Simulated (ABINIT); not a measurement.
# ErH (Fm-3m) in ABINIT: single point with PBE

Aim: the single point of ErH with PBE.

Everything below comes from runs of ABINIT 10.8.3 (patched build). Logs are shortened: lines on timing, memory, paths and dates and some standing lists are left out, and cuts for length are marked. The log counts tension as positive stress, the text compression.

## (1) The structure

Symmetry: Fm-3m, No. 225, cubic system. Conventional cell: a = 4.872 Å, b = 4.872 Å, c = 4.872 Å, α = 90.00°, β = 90.00°, γ = 90.00°. Er (site symmetry m-3m) is surrounded by 6 H at 2.44 Å. Around H (site symmetry m-3m) lie 6 Er at 2.44 Å.

The cell comes from a database or a generator and needn't be the stable form of this composition.

## (2) Single point, PBE, collinear spin, ferromagnetic start

run.abi reads:

```
pp_dirpath "./"
pseudos "Er.GGA_PBE-JTH.xml, H.GGA_PBE-JTH.xml"

acell 6.509751431 6.509751431 6.509751431
rprim
     0.0000000000     0.7071067812     0.7071067812
     0.7071067812     0.0000000000     0.7071067812
     0.7071067812     0.7071067812     0.0000000000
ntypat 2
znucl 68 1
natom 2
typat 1 2
xred
     0.0000000000     0.0000000000     0.0000000000
     0.5000000000     0.5000000000     0.5000000000

ecut 680.284656 eV
pawecutdg 47.0
pawxcdev 0

kptopt 1
ngkpt 9 9 9
nshiftk 1
shiftk 0.0 0.0 0.0

ixc 11

nband 20
occopt 3
tsmear 0.05 eV

nsppol 2
spinat
     0.0000000000     0.0000000000     7.0000000000
     0.0000000000     0.0000000000     0.0000000000

nstep 100
tolvrs 1.0e-9

iomode 3
prtwf 0
prteig 0
prtebands 0
prtden 1
prtvha 1
prtvclmb 1
prtpot 1
```

Potentials or basis: JTH PAW PBE v2.0.

Started as:

```
abinit run.abi > log 2>&1
```

run.abo:

```text
.Version 10.8.3 of ABINIT
 Symmetries : space group Fm -3 m (#225); Bravais cF (face-center cubic)
================================================================================
 Values of the parameters that define the memory need of the present run
     intxc =       0    ionmov =       0      iscf =      17    lmnmax =      32
     lnmax =       8     mgfft =      30  mpssoang =       4    mqgrid =    3001
     natom =       2  nloc_mem =       2    nspden =       2   nspinor =       1
    nsppol =       2      nsym =      48    n1xccc =       1    ntypat =       2
    occopt =       3   xclevel =       2
       mpw =        1185          nfft =       27000          nkpt =          35
 PAW method is used; the additional fine FFT grid is defined by:
   mgfftf=        45    nfftf =     91125
================================================================================
================================================================================

--------------------------------------------------------------------------------
------------- Echo of variables that govern the present computation ------------
--------------------------------------------------------------------------------
 -outvars: echo values of preprocessed input variables --------
            acell      6.5097514310E+00  6.5097514310E+00  6.5097514310E+00 Bohr
              amu      1.67260000E+02  1.00794000E+00
             ecut      2.50000000E+01 Hartree
              ixc          11
         kptrlatt        9    0    0      0    9    0      0    0    9
          kptrlen      5.85877629E+01
            natom           2
            nband          20
            ngfft          30      30      30
          ngfftdg          45      45      45
             nkpt          35
           nspden           2
           nsppol           2
            nstep         100
             nsym          48
           ntypat           2
           occopt           3
        pawecutdg      4.70000000E+01 Hartree
         pawxcdev           0
        prtebands           0
           prteig           0
           prtpot           1
         prtvclmb           1
           prtvha           1
            prtwf           0
            rprim      0.0000000000E+00  7.0710678120E-01  7.0710678120E-01
                       7.0710678120E-01  0.0000000000E+00  7.0710678120E-01
                       7.0710678120E-01  7.0710678120E-01  0.0000000000E+00
          spgroup         225
           spinat      0.0000000000E+00  0.0000000000E+00  7.0000000000E+00
                       0.0000000000E+00  0.0000000000E+00  0.0000000000E+00
           tolvrs      1.00000000E-09
           tsmear      1.83746611E-03 Hartree
            typat      1  2
           useylm           1
           xangst      0.0000000000E+00  0.0000000000E+00  0.0000000000E+00
                       2.4358499984E+00  2.4358499984E+00  2.4358499984E+00
            xcart      0.0000000000E+00  0.0000000000E+00  0.0000000000E+00
                       4.6030893808E+00  4.6030893808E+00  4.6030893808E+00
             xred      0.0000000000E+00  0.0000000000E+00  0.0000000000E+00
                       5.0000000000E-01  5.0000000000E-01  5.0000000000E-01
            znucl       68.00000    1.00000

================================================================================

 chkinp: Checking input parameters for consistency.

================================================================================
== DATASET  1 ==================================================================

--- !DatasetInfo
iteration_state: {dtset: 1, }
dimensions: {natom: 2, nkpt: 35, mband: 20, nsppol: 2, nspinor: 1, nspden: 2, mpw: 1185, }
cutoff_energies: {ecut:  25.0, pawecutdg:  47.0, }
electrons: {nelect:   2.30000000E+01, charge:   0.00000000E+00, occopt:   3.00000000E+00, tsmear:   1.83746611E-03, }
meta: {optdriver: 0, ionmov: 0, optcell: 0, iscf: 17, paral_kgb: 0, }
...

 Exchange-correlation functional for the present dataset will be:
  GGA: Perdew-Burke-Ernzerhof functional - ixc=11
  J.P.Perdew, K.Burke, M.Ernzerhof, PRL 77, 3865 (1996)

 Real(R)+Recip(G) space primitive vectors, cartesian coordinates (Bohr,Bohr^-1):
 R(1)=  0.0000000  4.6030894  4.6030894  G(1)= -0.1086227  0.1086227  0.1086227
 R(2)=  4.6030894  0.0000000  4.6030894  G(2)=  0.1086227 -0.1086227  0.1086227
 R(3)=  4.6030894  4.6030894  0.0000000  G(3)=  0.1086227  0.1086227 -0.1086227
 Unit cell volume ucvol=  1.9506449E+02 bohr^3
 Angles (23,13,12)=  6.00000000E+01  6.00000000E+01  6.00000000E+01 degrees

 Coarse grid specifications (used for wave-functions):

 getcut: wavevector=  0.0000  0.0000  0.0000  ngfft=  30  30  30
         ecut(hartree)=     25.000   => boxcut(ratio)=   2.04976

 Fine grid specifications (used for densities):

 getcut: wavevector=  0.0000  0.0000  0.0000  ngfft=  45  45  45
         ecut(hartree)=     47.000   => boxcut(ratio)=   2.19015

--- Pseudopotential description ------------------------------------------------
- pspini: atom type   1  psp file is ./Er.GGA_PBE-JTH.xml
[... 43 lines left out ...]
 ETOT 88  -195.31220199771     7.586E-11 7.593E-04 1.296E-07 5.525E-06 9.420E-02
 ETOT 89  -195.31220199767     4.027E-11 3.180E-03 2.466E-08 2.791E-05 9.422E-02
 ETOT 90  -195.31220199766     3.126E-12 6.896E-04 1.798E-08 2.883E-05 9.425E-02
 ETOT 91  -195.31220199765     9.891E-12 2.028E-03 2.224E-09 6.833E-06 9.426E-02
 ETOT 92  -195.31220199765     1.876E-12 7.712E-04 1.244E-10 1.805E-06 9.426E-02

 At SCF step   92       nres2   =  1.24E-10 < tolvrs=  1.00E-09 =>converged.

 Cartesian components of stress tensor (hartree/bohr^3)
  sigma(1 1)= -8.22925887E-05  sigma(3 2)=  0.00000000E+00
  sigma(2 2)= -8.22925887E-05  sigma(3 1)=  0.00000000E+00
  sigma(3 3)= -8.22925887E-05  sigma(2 1)=  0.00000000E+00

--- !ResultsGS
iteration_state: {dtset: 1, }
comment   : Summary of ground state results
lattice_vectors:
- [  0.0000000,   4.6030894,   4.6030894, ]
- [  4.6030894,   0.0000000,   4.6030894, ]
- [  4.6030894,   4.6030894,   0.0000000, ]
lattice_lengths: [   6.50975,    6.50975,    6.50975, ]
lattice_angles: [ 60.000,  60.000,  60.000, ] # degrees, (23, 13, 12)
lattice_volume:   1.9506449E+02
convergence: {deltae:  1.876E-12, res2:  1.244E-10, residm:  7.712E-04, diffor: null, }
etotal    :  -1.95312202E+02
entropy   :   0.00000000E+00
fermie    :   1.38533794E-01
cartesian_stress_tensor: # hartree/bohr^3
- [ -8.22925887E-05,   0.00000000E+00,   0.00000000E+00, ]
- [  0.00000000E+00,  -8.22925887E-05,   0.00000000E+00, ]
- [  0.00000000E+00,   0.00000000E+00,  -8.22925887E-05, ]
pressure_GPa:   2.4211E+00
xred      :
- [  0.0000E+00,   0.0000E+00,   0.0000E+00, Er]
- [  5.0000E-01,   5.0000E-01,   5.0000E-01,  H]
cartesian_forces: # hartree/bohr
- [ -0.00000000E+00,  -0.00000000E+00,  -0.00000000E+00, ]
- [ -0.00000000E+00,  -0.00000000E+00,  -0.00000000E+00, ]
force_length_stats: {min:   0.00000000E+00, max:   0.00000000E+00, mean:   0.00000000E+00, }
...

 Integrated electronic and magnetization densities in atomic spheres:
 ------------------------------------------------------------------------------------------------------------
 Radius=ratsph(iatom), smearing ratsm=  0.0000. Diff(up-dn)=approximate z local magnetic moment.
    Atom    Radius    up_density   dn_density  Total(up+dn)  Diff(up-dn)
    1 Er   2.51982     9.900623     9.994881     19.895504    -0.094259
    2  H   0.99495     0.215383     0.212617      0.428000     0.002766
 ------------------------------------------------------------------------------------------------------------
  Sum:                10.116006    10.207498     20.323504    -0.091492
 Total magnetization (from the atomic spheres):               -0.091492
 Total magnetization (exact up - dn):                         -0.232476

================================================================================

 ----iterations are completed or convergence reached----

 Mean square residual over all n,k,spin=   80.569E-08; max=  77.122E-05
 reduced coordinates (array xred) for    2 atoms
       0.000000000000      0.000000000000      0.000000000000
       0.500000000000      0.500000000000      0.500000000000
 rms dE/dt=  0.0000E+00; max dE/dt=  0.0000E+00; dE/dt below (all hartree)
    1       0.000000000000      0.000000000000      0.000000000000
    2       0.000000000000      0.000000000000      0.000000000000

 cartesian coordinates (angstrom) at end:
    1      0.00000000000000     0.00000000000000     0.00000000000000
    2      2.43584999840931     2.43584999840931     2.43584999840931

 cartesian forces (hartree/bohr) at end:
    1     -0.00000000000000    -0.00000000000000    -0.00000000000000
    2     -0.00000000000000    -0.00000000000000    -0.00000000000000
 frms,max,avg= 0.0000000E+00 0.0000000E+00   0.000E+00  0.000E+00  0.000E+00 h/b

 cartesian forces (eV/Angstrom) at end:
    1     -0.00000000000000    -0.00000000000000    -0.00000000000000
    2     -0.00000000000000    -0.00000000000000    -0.00000000000000
 frms,max,avg= 0.0000000E+00 0.0000000E+00   0.000E+00  0.000E+00  0.000E+00 e/A
 length scales=  6.509751431000  6.509751431000  6.509751431000 bohr
              =  3.444812103591  3.444812103591  3.444812103591 angstroms
 Fermi (or HOMO) energy (hartree) =   0.13853   Average Vxc (hartree)=  -0.38113
 Magnetization (Bohr magneton)=  2.32473573E-01
 Total spin up =  1.13837632E+01   Total spin down =  1.16162368E+01
 Eigenvalues (hartree) for nkpt=  35  k points, SPIN UP:
 kpt#   1, nband= 20, wtk=  0.00137, kpt=  0.0000  0.0000  0.0000 (reduced coord)
  -1.64095   -0.68283   -0.68283   -0.68283   -0.14728    0.09495    0.11682    0.11682
   0.11682    0.14242    0.14242    0.14242    0.24250    0.24250    0.24250    0.33779
   0.33779    0.37077    0.54582    0.60393
      occupation numbers for kpt#   1
   1.00000    1.00000    1.00000    1.00000    1.00000    1.00000    0.99999    0.99999
   0.99999    0.10749    0.10749    0.10749    0.00000    0.00000    0.00000    0.00000
   0.00000    0.00000    0.00000    0.00000
 prteigrs : prtvol=0 or 1, do not print more k-points.

 Eigenvalues (hartree) for nkpt=  35  k points, SPIN DOWN:
 kpt#   1, nband= 20, wtk=  0.00137, kpt=  0.0000  0.0000  0.0000 (reduced coord)
  -1.64259   -0.68494   -0.68494   -0.68494   -0.15235    0.11465    0.11465    0.11465
   0.12953    0.12990    0.12990    0.12990    0.23554    0.23554    0.23554    0.33445
   0.33445    0.36437    0.53161    0.60229
      occupation numbers for kpt#   1
   1.00000    1.00000    1.00000    1.00000    1.00000    1.00000    1.00000    1.00000
   0.99262    0.99097    0.99097    0.99097    0.00000    0.00000    0.00000    0.00000
   0.00000    0.00000    0.00000    0.00000
 prteigrs : prtvol=0 or 1, do not print more k-points.

--- !EnergyTerms
iteration_state     : {dtset: 1, }
comment             : Components of total free energy in Hartree
kinetic             :  1.17037372221456E+01
hartree             :  4.66423296397323E+01
xc                  : -5.40086109746901E+00
Ewald energy        : -1.23374008462678E+02
psp_core            :  1.05438060131799E+01
local_psp           : -1.01068713613568E+02
PAW spherical_terms : -3.43535309319290E+01
internal            : -1.95307241230587E+02
'-kT*entropy'       : -4.95849871777686E-03
total_energy        : -1.95312199729305E+02
total_energy_eV     : -5.31471570538629E+03
...

--- !EnergyTermsDC
iteration_state     : {dtset: 1, }
comment             : '"Double-counting" decomposition of free energy'
band_energy         : -6.01387453595754E+00
Ewald energy        : -1.23374008462678E+02
psp_core            :  1.05438060131799E+01
xc_dc               : -4.50103568284084E+01
PAW spherical_terms : -3.14528096850704E+01
internal            : -1.95307243498935E+02
'-kT*entropy'       : -4.95849871777686E-03
total_energy_dc     : -1.95312201997653E+02
total_energy_dc_eV  : -5.31471576711119E+03
...

--- !EnergyTermsWithPAWCore
iteration_state     : {dtset: 1, }
comment             : 'Components of total free energy, including PAW core contributions'
Total energy        : -1.30870575989742E+04
Total energy DC     : -1.30870576012425E+04
Total energy (eV)   : -3.56116979149087E+05
Total energy DC (eV): -3.56116979210812E+05
...

 Cartesian components of stress tensor (hartree/bohr^3)
  sigma(1 1)= -8.22925887E-05  sigma(3 2)=  0.00000000E+00
  sigma(2 2)= -8.22925887E-05  sigma(3 1)=  0.00000000E+00
  sigma(3 3)= -8.22925887E-05  sigma(2 1)=  0.00000000E+00

-Cartesian components of stress tensor (GPa)         [Pressure=  2.4211E+00 GPa]
- sigma(1 1)= -2.42113155E+00  sigma(3 2)=  0.00000000E+00
- sigma(2 2)= -2.42113155E+00  sigma(3 1)=  0.00000000E+00
- sigma(3 3)= -2.42113155E+00  sigma(2 1)=  0.00000000E+00

== END DATASET(S) ==============================================================
================================================================================

 -outvars: echo values of variables after computation  --------
            acell      6.5097514310E+00  6.5097514310E+00  6.5097514310E+00 Bohr
           etotal     -1.9531220200E+02
            fcart     -0.0000000000E+00 -0.0000000000E+00 -0.0000000000E+00
                      -0.0000000000E+00 -0.0000000000E+00 -0.0000000000E+00
            rprim      0.0000000000E+00  7.0710678120E-01  7.0710678120E-01
                       7.0710678120E-01  0.0000000000E+00  7.0710678120E-01
                       7.0710678120E-01  7.0710678120E-01  0.0000000000E+00
           strten     -8.2292588668E-05 -8.2292588668E-05 -8.2292588668E-05
                       0.0000000000E+00  0.0000000000E+00  0.0000000000E+00
           xangst      0.0000000000E+00  0.0000000000E+00  0.0000000000E+00
                       2.4358499984E+00  2.4358499984E+00  2.4358499984E+00
             xred      0.0000000000E+00  0.0000000000E+00  0.0000000000E+00
                       5.0000000000E-01  5.0000000000E-01  5.0000000000E-01
 Calculation completed.
```

Wall time 4.9 min (1 thread of Arm Neoverse V2, shared host); peak memory 0.2 GiB.

Results:

```
Free energy                                           : -5314.7158 eV
Pressure                                              : 2.4 GPa
Band gap on the k mesh                                : none (metal or under the smearing width)
Net moment                                            : -0.23 μB per cell
Site moments                                          : Er -0.09; H +0.00 μB
Valence electrons inside the program's atomic spheres : Er 19.90; H 0.43
```

Levels at points of the mesh, in eV from the Fermi level:
Spin up:
```
           k point  band 8  band 9  band 10  band 11  band 12  band 13  band 14  band 15  band 16  band 17
(0.00, 0.00, 0.00)   -0.59   -0.59     0.11     0.11     0.11     2.83     2.83     2.83     5.42     5.42
```
Spin down:
```csv
k point,band 10,band 11,band 12,band 13,band 14,band 15
"(0.00, 0.00, 0.00)",-0.23,-0.23,-0.23,2.64,2.64,2.64
```

Caveat: the magnetic or orbital state may not be the lowest; spin-orbit coupling is left out, which moves the levels of the heavy elements; the moment fell far below its start of 7 μB, so a state of higher moment may lie lower in energy; without U or exact exchange the f levels are misplaced, which can close gaps and shift moments and volumes. The state reached can hang on the start; a lower one may exist.

## (3) For comparison

An earlier run on the cell as given: functional PBE; potentials or basis JTH PAW PBE v2.0; cutoff 680 eV; k mesh 9 × 9 × 9; occupations fermi-dirac, width 0.05 eV; collinear spin, ferromagnetic start; starting moments [3.0, 0.0] μB.

* Pressure: 2.4 GPa
* Band gap on the k mesh: none (metal or under the smearing width)
* Net moment: 0.15 μB per cell
* Site moments: Er +0.06; H -0.00 μB
* Valence electrons inside the program's atomic spheres: Er 19.90; H 0.43
